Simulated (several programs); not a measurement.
## Many methods on one cell: Cu2CdGeSe4 (stannite)

Measured values to be reproduced:
- band gap: 1.2 eV (direct allowed gap from extrapolation of (alpha h nu)^2; 300 K; “Specific features of band structure and optical anisotropy of Cu2CdGeSe4 quaternary compounds”; Extrapolated from (alpha h nu)^2 plot; polarization not stated, though the paper reports about 0.4 eV gap difference between E||c and E …; 2013; arxiv:1311.6753)
- volume: 22.83 Å³ an atom (from the lattice constants; a, low-temperature phase; “Specific features of band structure and optical anisotropy of Cu2CdGeSe4 quaternary compounds”; 2013; arxiv:1311.6753)

Cu2CdGeSe4 in the stannite structure, relaxed with r2SCAN in the unnamed code, was computed with several methods. The symmetry is I-42m (No. 121, tetragonal); conventional cell a = 5.772 Å, c = 11.092 Å, 23.10 Å³ an atom. Cu is surrounded by 4 Se at 2.41 Å; Cd is surrounded by 4 Se at 2.66 Å; Ge is surrounded by 4 Se at 2.41 Å; Se is surrounded by 1 Ge at 2.41 Å and 2 Cu at 2.41 Å and 1 Cd at 2.66 Å. Note: simulated data, non-magnetic, for a generated structure that need not be the stable one.

```cif
data_structure
_symmetry_space_group_name_H-M 'I-42m'
_symmetry_Int_Tables_number 121
_cell_length_a 5.7719
_cell_length_b 5.7719
_cell_length_c 11.0921
_cell_angle_alpha 90.000
_cell_angle_beta 90.000
_cell_angle_gamma 90.000
_cell_volume 369.53
loop_
_atom_site_label
_atom_site_type_symbol
_atom_site_symmetry_multiplicity
_atom_site_Wyckoff_symbol
_atom_site_fract_x
_atom_site_fract_y
_atom_site_fract_z
_atom_site_occupancy
Cu1 Cu 4 d 0.00000 0.50000 0.25000 1
Cd1 Cd 2 a 0.00000 0.00000 0.00000 1
Ge1 Ge 2 b 0.50000 0.50000 0.00000 1
Se1 Se 8 i 0.73063 0.73063 0.13525 1
```

Gaps and times are for a single point on this cell; volume and bulk modulus come from each method's own relaxation or energy curve at fixed shape, which is too stiff where a cell has free coordinates or axes. Times are rough, from shared hosts (Arm Neoverse V1), and each method has its own mesh and cell size. A double dagger marks a value from a curve with shape and coordinates held. The energy curve of PM7 (MOPAC) is jagged, so its SCF state, and with it the gap, is in doubt. PM6 (MOPAC), PM7 (MOPAC), GFN1-xTB (tblite), GFN2-xTB (tblite) treat a cluster of cells at its zone centre, which samples few k points: where these miss a band edge, the gap comes out too large for that reason alone. Gaps from k meshes are read at a limited set of points (mesh, symmetry points, PBE's band edges), so each method's own least gap may be somewhat smaller. xTB and the PM methods were fitted mostly to molecules, and can miss a solid's gap by electronvolts. Minimal bases can be far off for gaps. 

| method | kind | gap (eV) | own volume (Å³/atom) | bulk modulus (GPa) | atoms computed | processor time |
| --- | --- | --- | --- | --- | --- | --- |
| PBEsol | semilocal | – | 22.63 | – | 8 | – |
| GFN1-xTB (tblite) | tight binding | 0 | 23.01‡ | 69‡ | cluster | – |
| GFN2-xTB (tblite) | tight binding | 1.07 | 24.54‡ | 40‡ | cluster | – |
| PM7 (MOPAC) | semi-empirical | 0.71 | – | – | cluster | – |
| light PBE (260 eV and a coarse mesh) | light plane-wave | 0 | – | – | 8 | 8.6 s |
| PM6 (MOPAC) | semi-empirical | 2.54 | – | – | cluster | – |
| PBE/SZV (CP2K) | small basis | 0 | – | – | 8 | – |
| PBE | semilocal | 0 | 23.92 | 56‡ | 8 | – |
| LDA | semilocal | 0 | 21.89 | – | 8 | – |
| PBE/DZVP (CP2K) | small basis | 0 | 24.34‡ | 55‡ | 8 | – |
| r2SCAN | semilocal | 0.16 d | 23.10 | 65‡ | 8 | – |
| HSE06 | hybrid | 0.85 d | – | – | 8 | – |
| PBE0 | hybrid | 1.45 d | – | – | 8 | – |

Against HSE06 (0.85 eV) and with closed or daggered gaps left aside, the nearest gap at the points sampled is that of PM7 (MOPAC) (-0.14 eV) and the farthest that of PM6 (MOPAC) (+1.69 eV). HSE06 is only a yardstick of convenience, and nearness to it can be luck.

Volumes against r2SCAN's: PBEsol -2.0 %, PBE +3.6 %, LDA -5.2 %.

With PBE the bands overlap or touch, or nearly. Semilocal functionals can close a real gap, so this doesn't show a metal; small gaps of other methods may in turn close between the points read or with spin-orbit coupling, and the solid may be a semimetal.

Comparison with experiment:
- Band gap, measured 1.2 eV: GFN1-xTB (tblite) -1.20 eV, GFN2-xTB (tblite) -0.13 eV, PM7 (MOPAC) -0.49 eV, light PBE (260 eV and a coarse mesh) -1.20 eV, PM6 (MOPAC) +1.34 eV, PBE/SZV (CP2K) -1.20 eV, PBE -1.20 eV, LDA -1.20 eV, PBE/DZVP (CP2K) -1.20 eV, r2SCAN -1.04 eV, HSE06 -0.35 eV, PBE0 +0.25 eV.
- Volume, measured 22.83 Å³ an atom: PBEsol -0.9 %, PBE +4.8 %, LDA -4.1 %, r2SCAN +1.2 %.
The calculations are for a static lattice; samples hold vibrations, temperature and, in optical gaps, excitons. A measured value is shown where most reports agree with it, and only for the quantities listed.

The runs are scalar-relativistic, without spin-orbit coupling.
